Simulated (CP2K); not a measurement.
Runs of CP2K 2026.2 on TeAs. The structure is cubic, space group Fm-3m (No. 225). The conventional cell has a = 5.935 Å, b = 5.935 Å, c = 5.935 Å, α = 90.00°, β = 90.00°, γ = 90.00°. Around Te (site symmetry m-3m) lie 6 As at 2.97 Å. As (site symmetry m-3m) is surrounded by 6 Te at 2.97 Å. The cell comes from a database or a generator and needn't be the stable form of this composition.

```tsv
task	level	potentials or basis	smearing	EPS_DEFAULT	NGRIDS	points a segment of the path (NPOINTS)	bands added on the path	CUTOFF of the grids	gap on the mesh (eV)	pressure (GPa)	V0 of scaled cells (Å³/atom)	B0 (GPa)
band structure	TASK	POTENTIAL_UZH Te GTH-SCAN-q6, As GTH-SCAN-q5; TZVP-MOLOPT-SCAN-GTH basis	fermi-dirac 0.05 eV	1.0E-9	5	8	2	675 Ry	none	1.7	-	-
band structure	r2SCAN	POTENTIAL_UZH Te GTH-SCAN-q6, As GTH-SCAN-q5; TZVP-MOLOPT-SCAN-GTH basis	fermi-dirac 0.0259 eV	1.0E-9	5	8	6	675 Ry	none	-1.1	-	-
equation of state	r2SCAN	POTENTIAL_UZH Te GTH-SCAN-q6, As GTH-SCAN-q5; TZVP-MOLOPT-SCAN-GTH basis	fermi-dirac 0.05 eV	1.0E-9	4	-	-	675 Ry	-	-	25.67	66
equation of state	LDA	GTH_POTENTIALS Te GTH-PADE-q6, As GTH-PADE-q5; TZVP-MOLOPT-PBE-GTH basis	fermi-dirac 0.05 eV	1.0E-10	5	-	-	450 Ry	-	-	(b)	74
equation of state	r2SCAN	POTENTIAL_UZH Te GTH-SCAN-q6, As GTH-SCAN-q5; TZVP-MOLOPT-SCAN-GTH basis	fermi-dirac 0.05 eV	1.0E-10	4	-	-	675 Ry	-	-	25.67	66
band structure	LDA	GTH_POTENTIALS Te GTH-PADE-q6, As GTH-PADE-q5; TZVP-MOLOPT-PBE-GTH basis	fermi-dirac 0.1 eV	1.0E-9	4	8	6	450 Ry	none	(a)	-	-
band structure	SCAN	POTENTIAL_UZH Te GTH-SCAN-q6, As GTH-SCAN-q5; TZVP-MOLOPT-SCAN-GTH basis	fermi-dirac 0.05 eV	1.0E-9	5	8	6	675 Ry	none	-0.4	-	-
```

Alike in all rows: no spin polarisation; cell as given; k mesh 8 × 8 × 8.

Q: Fill in the values left out.

A: (a) -3.4; (b) 24.85.

Caveats: the basis of atomic orbitals isn't converged, which shifts pressures, moduli and gaps; the potentials were made for another functional, which shifts forces and pressure (some runs).

A k mesh can miss the band edges, and the runs leave out spin-orbit coupling on As, Te.

A gap of «none» marks a metal or a gap under the smearing width.

Not every run made on this cell is shown here.

Wall-clock times with 2 atoms in the input: LDA band structure, 15 s; r2SCAN band structure, 20 s; TASK band structure, 22 s; SCAN band structure, 27 s; LDA equation of state, 72 s; r2SCAN equation of state (2 runs), 3 to 4.2 min each. They ran on one thread of various AMD EPYC and Arm Neoverse processors. This isn't a like-for-like benchmark. The hosts were shared with other jobs.
